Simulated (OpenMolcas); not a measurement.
# Au⁴⁺ among point charges: CASSCF and CASPT2 levels and susceptibility

How does a field of 6 point charges split the states of Au⁴⁺, and what χT follows?

The numbers are computed with OpenMolcas 26.06 (state-averaged CASSCF and CASPT2, spin-orbit coupling by RASSI with atomic mean-field integrals), except any that are marked as measured or tabulated.

## (1) Starting point

* Species: Au⁴⁺ (gold, Z = 79, 75 electrons)
* Basis: ANO-RCC-VDZP [7s6p4d2f], 59 functions
* Scalar Hamiltonian: DKH2, point nucleus
* Inactive shells: 1s 2s 2p 3s 3p 3d 4s 4p 4d 4f 5s 5p
* Active space: 7 electrons in 5 orbitals (5d)
* Some configurations of this space: 5d⁷
* Orbitals: optimised for each spin and parity, averaged over all roots

The outer shells:

5d7
```
5d [↑↓][↑↓][↑ ][↑ ][↑ ]
```

The ion sits among 6 point charges of -1.7 e arranged as an octahedron (Oh), 2.15 Å from the ion.

Each step is its own input file, run in one work folder so that later steps find the files of earlier ones. Labels, J, g values, rates, χT and fits are worked out afterwards by a script from the matrices that RASSI stores. The input lists half of the charges; inversion (Group=XYZ) makes the rest.

## (2) One- and two-electron integrals

a.inp

```
&GATEWAY
Coord
1

Au 0.0 0.0 0.0
Basis=ANO-RCC-VDZP
Group=XYZ
NoMove
AngMom=0.0 0.0 0.0
AMFI
XField
3 Angstrom 0
2.150000 0.000000 0.000000 -1.700000
0.000000 2.150000 0.000000 -1.700000
0.000000 0.000000 2.150000 -1.700000
&SEWARD
```

Started as:

```sh
$ OMP_NUM_THREADS=1 MOLCAS_MEM=1689 MOLCAS_PROJECT=a pymolcas a.inp > a.log
```

The log of the run:

```text
Basis set label: AU.ANO-RCC...7S6P4D2F.

      Electronic valence basis set:
      ------------------
      Associated Effective Charge  79.000000 au
      Associated Actual Charge     79.000000 au
      Nuclear Model: Point charge

      Shell  nPrim  nBasis  Cartesian Spherical Contaminant
         s      24       7        X
         p      21       6        X
         d      15       4                 X
         f      11       2                 X
                  Relativistic Douglas-Kroll-Hess integrals:
                    - DKH order of Hamiltonian: 2
                    - DKH order of Properties : 0
                  Atomic mean-field integrals
```

## (3) Reference wave functions, quartets of even parity, 10 roots

a.inp

```
&RASSCF
FileOrb=start.orb
Symmetry=1
Spin=4
nActEl=7 0 0
Inactive=15 19
Ras2=5 0
CIRoot=10 10 1
SDav=10
CIMx=300
Iter=120 100
PrWF=0.3
OrbListing=Nothing
MaxOrb=0
>>> COPY $Project.JobIph JOB001
```

start.orb holds the contracted functions of the basis, ordered by shell, or the orbitals of the step before.

The log of the run, shortened:

```text
[...]
      Number of active orbitals                  5
[...]
      Spin quantum number                      1.5
[...]
      Active orbitals                            5   0
[...]
      Number of CSFs                            10
      Number of root(s) required                10
[...]
      Convergence after  8 iterations
[...]
      Natural orbitals and occupation numbers for root  1
      sym 1:   1.027905   1.972095   1.000000   1.027905   1.972095
      Natural orbitals and occupation numbers for root  2
      sym 1:   1.970670   1.970670   1.029330   1.000000   1.029330
      Natural orbitals and occupation numbers for root  3
      sym 1:   1.886417   1.113583   1.000000   1.113583   1.886417
::    RASSCF root number  1 Total energy: -18999.90215899
::    RASSCF root number  2 Total energy: -18999.90215899
::    RASSCF root number  3 Total energy: -18999.90215899
[...]
::    RASSCF root number  7 Total energy: -18999.86010243
::    RASSCF root number  8 Total energy: -18999.82036446
::    RASSCF root number  9 Total energy: -18999.82036446
::    RASSCF root number 10 Total energy: -18999.82036446
```

## (4) CASSCF: doublets of even parity, 40 roots

a.inp

```
&RASSCF
FileOrb=start.orb
Symmetry=1
Spin=2
nActEl=7 0 0
Inactive=15 19
Ras2=5 0
CIRoot=40 40 1
SDav=40
CIMx=300
Iter=120 100
PrWF=0.3
OrbListing=Nothing
MaxOrb=0
>>> COPY $Project.JobIph JOB002
```

The log of the run, shortened:

```text
[...]
      Number of active orbitals                  5
[...]
      Spin quantum number                      0.5
[...]
      Active orbitals                            5   0
[...]
      Number of CSFs                            40
      Number of root(s) required                40
[...]
      Convergence after  7 iterations
[...]
      Natural orbitals and occupation numbers for root  1
      sym 1:   1.927620   1.887721   1.925255   0.229012   1.030392
      Natural orbitals and occupation numbers for root  2
      sym 1:   1.899444   0.229012   1.939343   1.030392   1.901809
      Natural orbitals and occupation numbers for root  3
      sym 1:   1.855844   1.884847   1.114894   1.032817   1.111599
::    RASSCF root number  1 Total energy: -18999.83834590
::    RASSCF root number  2 Total energy: -18999.83834590
::    RASSCF root number  3 Total energy: -18999.82389865
[...]
::    RASSCF root number 27 Total energy: -18999.77535552
::    RASSCF root number 28 Total energy: -18999.77535552
::    RASSCF root number 29 Total energy: -18999.72831642
::    RASSCF root number 30 Total energy: -18999.72831642
```

## (5) RASSI: spin-orbit coupling between the states

a.inp

```
&RASSI
NrOfJobIphs=2 10 40
1 2 3 4 5 6 7 8 9 10
1 2 3 4 5 6 7 8 9 10 11 12 13 14 15 16 17 18 19 20 21 22 23 24 25 26 27
28 29 30 31 32 33 34 35 36 37 38 39 40
IphNames
JOB001
JOB002
EJob
SpinOrbit
DIPRint=1.0
SOCoupling=1000.0
Subsets=2
Property=9
'ANGMOM' 1 'ANGMOM' 2 'ANGMOM' 3 'MLTPL  1' 1 'MLTPL  1' 2 'MLTPL  1' 3
'AMFI' 1 'AMFI' 2 'AMFI' 3
SOProperty=3
'ANGMOM' 1 'ANGMOM' 2 'ANGMOM' 3
```

The log of the run:

```text
SPIN-FREE ENERGIES:
  (Shifted by EMIN (a.u.) =     -18999.9021589859)

 SF State       Relative EMIN(au)   Rel lowest level(eV)    D:o, cm**(-1)      L_eff

     1             0.0000000000        0.0000000000              0.0000         3.0
     2             0.0000000000        0.0000000000              0.0000         3.0
     3             0.0000000000        0.0000000000              0.0000         3.0
     4             0.0192241330        0.5231153072           4219.2095         3.0
     5             0.0192241330        0.5231153072           4219.2095         3.0
     6             0.0192241330        0.5231153072           4219.2095         3.0
     7             0.0420565564        1.1444172011           9230.3472         3.0
    11             0.0638130856        1.7364425202          14005.3534         4.0
    12             0.0638130856        1.7364425202          14005.3534         4.0
    13             0.0782603360        2.1295722311          17176.1584         4.3
    14             0.0782603360        2.1295722311          17176.1584         4.3
    15             0.0782603360        2.1295722311          17176.1584         4.3
    16             0.0790496892        2.1510516253          17349.4014         3.9
    17             0.0790496892        2.1510516253          17349.4014         3.9
    18             0.0790496892        2.1510516253          17349.4014         3.9
    10             0.0817945219        2.2257423289          17951.8225         1.0
     8             0.0817945219        2.2257423289          17951.8225         1.0
     9             0.0817945219        2.2257423289          17951.8225         1.0
    19             0.0906662655        2.4671547697          19898.9452         4.0
    20             0.0991185816        2.6971540087          21754.0142         2.8
    21             0.0991185816        2.6971540087          21754.0142         2.8
    22             0.0991185816        2.6971540087          21754.0142         2.8
    23             0.1076485598        2.9292665408          23626.1280         4.5
    24             0.1076485598        2.9292665408          23626.1280         4.5
    25             0.1076485598        2.9292665408          23626.1280         4.5
    26             0.1082766513        2.9463577788          23763.9781         4.8
    27             0.1082766513        2.9463577788          23763.9781         4.8
    28             0.1082766513        2.9463577788          23763.9781         4.8
    29             0.1155204412        3.1434713456          25353.8063         4.4
    30             0.1155204412        3.1434713456          25353.8063         4.4
    31             0.1262578351        3.4356507171          27710.3918         4.2
    32             0.1262578351        3.4356507171          27710.3918         4.2
    33             0.1262578351        3.4356507171          27710.3918         4.2
    34             0.1264152493        3.4399341749          27744.9402         3.0
    35             0.1264152493        3.4399341749          27744.9402         3.0
    36             0.1264152493        3.4399341749          27744.9402         3.0
    37             0.1268034673        3.4504981258          27830.1442         2.9
    38             0.1268034673        3.4504981258          27830.1442         2.9
    39             0.1738425654        4.7304971921          38154.0329         3.0
    40             0.1738425654        4.7304971921          38154.0329         3.0
Eigenvalues of complex Hamiltonian:
   -----------------------------------
  (Shifted by EMIN (a.u.) =     -18999.9021589859)

 SO State       Relative EMIN(au)   Rel lowest level(eV)    D:o, cm**(-1)     J-value

     1            -0.0585181878        0.0000000000              0.0000         3.6
     2            -0.0585181878        0.0000000000              0.0000         3.6
     3            -0.0551308303        0.0921746908            743.4390         3.9
     4            -0.0551308303        0.0921746908            743.4390         3.9
     5            -0.0551308303        0.0921746909            743.4390         3.2
     6            -0.0551308303        0.0921746909            743.4390         3.2
     7            -0.0466667341        0.3224944834           2601.0934         3.3
     8            -0.0466667341        0.3224944832           2601.0934         3.8
     9            -0.0466667341        0.3224944834           2601.0934         3.3
    10            -0.0466667341        0.3224944832           2601.0934         3.8
    11             0.0016709846        1.6378308168          13209.9964         2.1
    12             0.0016709846        1.6378308166          13209.9964         2.2
    13             0.0016709846        1.6378308168          13209.9964         2.1
    14             0.0016709846        1.6378308166          13209.9964         2.2
    15             0.0025418591        1.6615285200          13401.1313         2.7
    16             0.0025418591        1.6615285200          13401.1313         2.7
    17             0.0105956532        1.8806834222          15168.7348         2.8
    18             0.0105956532        1.8806834222          15168.7348         2.8
    19             0.0112078249        1.8973414624          15303.0909         2.1
    20             0.0112078249        1.8973414624          15303.0909         2.1
    21             0.0112078249        1.8973414618          15303.0909         2.3
    22             0.0112078249        1.8973414618          15303.0909         2.3
    23             0.0168622774        2.0512069521          16544.0998         2.1
    24             0.0168622774        2.0512069521          16544.0998         2.1
    25             0.0219666752        2.1901046934          17664.3856         1.9
    26             0.0219666752        2.1901046934          17664.3856         1.9
    27             0.0219666752        2.1901046935          17664.3856         2.0
    28             0.0219666752        2.1901046935          17664.3856         2.0
    29             0.0486915660        2.9173260183          23529.8212         3.2
    30             0.0486915660        2.9173260182          23529.8212         3.0
    31             0.0486915660        2.9173260183          23529.8212         3.1
    32             0.0486915660        2.9173260182          23529.8212         3.0
    33             0.0509442653        2.9786250905          24024.2315         2.6
    34             0.0509442653        2.9786250901          24024.2315         2.4
    35             0.0509442653        2.9786250905          24024.2315         2.6
    36             0.0509442653        2.9786250901          24024.2315         2.4
    37             0.0528467327        3.0303938656          24441.7749         2.0
    38             0.0528467327        3.0303938656          24441.7749         2.0
    39             0.0585749970        3.1862678778          25698.9836         3.6
    40             0.0585749970        3.1862678778          25698.9836         3.6
    41             0.0585749970        3.1862678776          25698.9836         3.0
Weights of the five most important spin-orbit-free states for each spin-orbit state.

 SO State  Total energy (au)           Spin-free states, spin, and weights
 -------------------------------------------------------------------------------------------------------
    1        -0.058518       1 1.5  0.2597    2 1.5  0.2597    3 1.5  0.2597   19 0.5  0.0734    6 1.5  0.0290
    2        -0.058518       1 1.5  0.2597    2 1.5  0.2597    3 1.5  0.2597   19 0.5  0.0734    6 1.5  0.0290
    3        -0.055131       1 1.5  0.1919    2 1.5  0.1814    3 1.5  0.1653    6 1.5  0.1437    5 1.5  0.0836
    4        -0.055131       1 1.5  0.1948    2 1.5  0.1798    3 1.5  0.1642    6 1.5  0.1422    5 1.5  0.0844
    5        -0.055131       3 1.5  0.1939    2 1.5  0.1774    1 1.5  0.1674    4 1.5  0.1280    5 1.5  0.1151
    6        -0.055131       3 1.5  0.1949    2 1.5  0.1796    1 1.5  0.1641    4 1.5  0.1273    5 1.5  0.1141
    7        -0.046667       6 1.5  0.1791    7 1.5  0.1404    4 1.5  0.1193    3 1.5  0.1019    5 1.5  0.0933
    8        -0.046667       5 1.5  0.1678    4 1.5  0.1419    7 1.5  0.1404    2 1.5  0.0927    1 1.5  0.0926
    9        -0.046667       6 1.5  0.1824    7 1.5  0.1404    4 1.5  0.1227    3 1.5  0.1017   16 0.5  0.0886
   10        -0.046667       5 1.5  0.1746    7 1.5  0.1404    4 1.5  0.1383    2 1.5  0.0927    1 1.5  0.0924
   11         0.001671       3 1.5  0.1901    1 1.5  0.1237    2 1.5  0.1220    7 1.5  0.0872   20 0.5  0.0609
   12         0.001671       2 1.5  0.1686    1 1.5  0.1670    3 1.5  0.1002    7 1.5  0.0872   22 0.5  0.0741
```

These steps took 16 s in all on 1 thread of Intel Xeon Platinum 8488C (Sapphire Rapids), shared host.

States without spin-orbit coupling:

```csv
state,degeneracy,E (cm-1),free-ion L (%)
4T1,3,0,F (99)
4T2,3,4219,F (100)
4A2,1,9230,F (100)
2E,2,14005,G (61)
2T1,3,17176,G (73)
2T2,3,17349,G (88)
4T1,3,17952,P (99)
2A1,1,19899,G (100)
2T1,3,21754,P (68)
2T2,3,23626,H (73)
2T1,3,23764,H (81)
2E,2,25354,H (71)
2T1,3,27710,H (62)
2T2,3,27745,D (75)
2E,2,27830,D (65)
2T2,3,38154,F (98)
2T1,3,38551,F (95)
2A2,1,39217,F (100)
2E,2,59317,D (100)
2T2,3,59513,D (97)
```

With spin-orbit coupling:

| E (cm-1) | Degeneracy | Label | 2S+1 | g |
| --- | --- | --- | --- | --- |
| 0.0 | 2 | Γ6 | 4 | 4.88 4.88 4.88 |
| 743.4 | 4 | Γ8 | 4 |  |
| 2601 | 4 | Γ8 | 4 |  |
| 13210 | 4 | Γ8 | 4 |  |
| 13401 | 2 | Γ7 | 4 | 1.86 1.86 1.86 |
| 15169 | 2 | Γ6 | 4 | 2.94 2.94 2.94 |
| 15303 | 4 | Γ8 | 4 |  |
| 16544 | 2 | Γ7 | 4 | 0.41 0.41 0.41 |
| 17664 | 4 | Γ8 | 4 |  |
| 23530 | 4 | Γ8 | 2 |  |
| 24024 | 4 | Γ8 | 4 |  |
| 24442 | 2 | Γ7 | 4 | 2.17 2.17 2.17 |
| 25699 | 4 | Γ8 | 2 |  |
| 26656 | 4 | Γ8 | 4 |  |
| 27025 | 2 | Γ6 | 2 | 3.43 3.43 3.43 |
| 30048 | 2 | Γ6 | 4 | 1.86 1.86 1.86 |
| 31500 | 2 | Γ6 | 2 | 3.02 3.02 3.02 |
| 32596 | 4 | Γ8 | 2 |  |
| 33292 | 2 | Γ7 | 2 | 2.05 2.05 2.05 |
| 34551 | 4 | Γ8 | 2 |  |
| 34686 | 4 | Γ8 | 2 |  |
| 35309 | 2 | Γ7 | 2 | 0.77 0.77 0.77 |
| 35809 | 2 | Γ6 | 2 | 2.52 2.52 2.52 |
| 40956 | 4 | Γ8 | 2 |  |

Principal g values are given for doublets only; a zero marks a field direction without first-order Zeeman splitting.

Powder χT (cm³ K/mol): 2.24 at 2 K, 2.26 at 5 K, 2.28 at 10 K, 2.33 at 20 K, 2.49 at 50 K, 2.75 at 100 K, 3.01 at 150 K, 3.27 at 200 K, 3.50 at 250 K, 3.70 at 300 K.

A ligand-field fit to the states below 45000 cm-1 gives 10Dq = 4796 cm-1, B = 965 cm-1 and C = 3985 cm-1 (C/B = 4.13), with a deviation of 81 cm-1.

## (6) CASPT2: IPEA 0.25, imaginary shift 0.1 (closed shells correlated: 5s 5p)

a.inp

```
>>> COPY JOB001 $Project.JobIph
&CASPT2
Multistate=10 1 2 3 4 5 6 7 8 9 10
NoMult
Frozen=14 16
IPEA=0.25
Imaginary=0.1
MaxIter=60
WThr=0.0 0.3 0.05
PrWF=0.5
NoMix
>>> COPY JOB002 $Project.JobIph
&CASPT2
Multistate=40 1 2 3 4 5 6 7 8 9 10 11 12 13 14 15 16 17 18 19 20 21 22
23 24 25 26 27 28 29 30 31 32 33 34 35 36 37 38 39 40
NoMult
Frozen=14 16
IPEA=0.25
Imaginary=0.1
MaxIter=60
WThr=0.0 0.3 0.05
PrWF=0.5
NoMix
```

The log of the run, shortened:

```text
[...]
      Active orbitals                            5   0
[...]
      E2 (Variational):          -0.2067615272
      Total energy:          -19000.1089205131
[...]
::    CASPT2 Root  1     Total energy: -19000.10892051
::    CASPT2 Root  2     Total energy: -19000.10894501
[...]
::    CASPT2 Root 27     Total energy: -18999.99005390
::    CASPT2 Root 28     Total energy: -18999.98989885
::    CASPT2 Root 29     Total energy: -18999.94928025
::    CASPT2 Root 30     Total energy: -18999.94927777
```

This run took 3.7 s in all on 1 thread of Intel Xeon Platinum 8488C (Sapphire Rapids), shared host.

SS-CASPT2: lowest energy less the reference's lowest, -0.2070 hartree; reference weights 0.953 to 0.960.

States without spin-orbit coupling:

| state | degeneracy | E (cm-1) | free-ion L (%) |
| --- | --- | --- | --- |
| 4T1 | 3 | 0 | F (99) |
| 4T2 | 3 | 4358 | F (100) |
| 4A2 | 1 | 9922 | F (100) |
| 2E | 2 | 13135 | G (61) |
| 2T1 | 3 | 16057 | G (73) |
| 2T2 | 3 | 16075 | G (88) |
| 4T1 | 3 | 16447 | P (99) |
| 2A1 | 1 | 18675 | G (100) |
| 2T1 | 3 | 19346 | P (68) |
| 2T2 | 3 | 22381 | H (73) |
| 2T1 | 3 | 22963 | H (81) |
| 2E | 2 | 24303 | H (71) |
| 2T2 | 3 | 25911 | D (75) |
| 2E | 2 | 26153 | D (65) |
| 2T1 | 3 | 26757 | H (62) |
| 2T2 | 3 | 35077 | F (98) |
| 2T1 | 3 | 35636 | F (95) |
| 2A2 | 1 | 36211 | F (100) |
| 2E | 2 | 54578 | D (100) |
| 2T2 | 3 | 54667 | D (97) |

With spin-orbit coupling:

```
E (cm-1)  Degeneracy  Label  2S+1               g
       0           2     Γ6     4  4.87 4.87 4.87
     760           4     Γ8     4                
    2630           4     Γ8     4                
   12630           4     Γ8     4                
   13470           2     Γ7     4  1.51 1.51 1.51
   14920           4     Γ8     4                
   15360           2     Γ6     4  2.93 2.93 2.93
   16050           2     Γ7     4  0.22 0.22 0.22
   16880           4     Γ8     4                
   22970           4     Γ8     2                
   23310           4     Γ8     4                
   23350           2     Γ7     4  2.04 2.04 2.04
   24940           4     Γ8     2                
   25780           4     Γ8     4                
   25850           2     Γ6     2  3.30 3.30 3.30
   28680           2     Γ6     4  2.02 2.02 2.02
   30600           2     Γ6     2  3.05 3.05 3.05
   31780           4     Γ8     2                
   32120           2     Γ7     2  1.94 1.94 1.94
   33420           4     Γ8     2                
   33480           4     Γ8     2                
   34050           2     Γ7     2  0.69 0.69 0.69
   34830           2     Γ6     2  2.57 2.57 2.57
   39790           4     Γ8     2
```

Powder χT (cm³ K/mol): 2.23 at 2 K, 2.25 at 5 K, 2.27 at 10 K, 2.32 at 20 K, 2.47 at 50 K, 2.73 at 100 K, 2.98 at 150 K, 3.23 at 200 K, 3.45 at 250 K, 3.66 at 300 K.

A ligand-field fit to the states below 45000 cm-1 gives 10Dq = 4979 cm-1, B = 855 cm-1 and C = 3780 cm-1 (C/B = 4.42), with a deviation of 323 cm-1.

## (7) The methods side by side

A. CASSCF
B. SS-CASPT2, IPEA 0.25, imaginary shift 0.1 (closed shells correlated: 5s 5p)

```csv
method,ground state,first state of that spin (cm-1),first gap with spin-orbit (cm-1),χT at 300 K
A,4T1,4T2 4219,743.4,3.70
B,4T1,4T2 4358,763.4,3.66
```

## (8) Summary of results

| quantity | value |
| --- | --- |
| method | SS-CASPT2, IPEA 0.25, imaginary shift 0.1 (closed shells correlated: 5s 5p) |
| spin-free ground state | 4T1, 3-fold in its orbital part |
| first state of the same spin within the active space | 4T2 at 4360 cm⁻¹ |
| lowest level | 2-fold Γ6, g = 4.87, 4.87, 4.87 |
| next level | 763.4 cm⁻¹ |
| χT at 300 K | 3.66 cm³ K/mol |
| effective moment at 300 K | 5.41 μB |

Cost by method:

| method | time of its own steps | time with the reference |
| --- | --- | --- |
| A. CASSCF | 16 s | 16 s |
| B. SS-CASPT2, IPEA 0.25, imaginary shift 0.1, +5s 5p | 3.7 s | 19 s |

Times are of one thread on a shared host.

What this shows: The spin-free ground state (4T1) comes to 99 % from free-ion F terms and keeps the highest spin of the shell. χT at 300 K is 3.66, against 1.88 cm³ K/mol for the spin alone, so orbital moment adds to it. An active space of the d shell alone favours high spin; real ions in strong fields can be low spin. A ligand-field fit to the states below 45000 cm-1 gives 10Dq = 4979 cm-1, B = 855 cm-1 and C = 3780 cm-1 (C/B = 4.42), with a deviation of 323 cm-1. CASPT2 does not keep the components of a term degenerate, and the means are used. The field of point charges can differ much from that of real complexes. With metal d orbitals alone active, the gaps between spin states are rough; where two lie within a few thousand cm-1, their order is open. Point charges carry no covalency, so the field is a model and not that of real ligands.
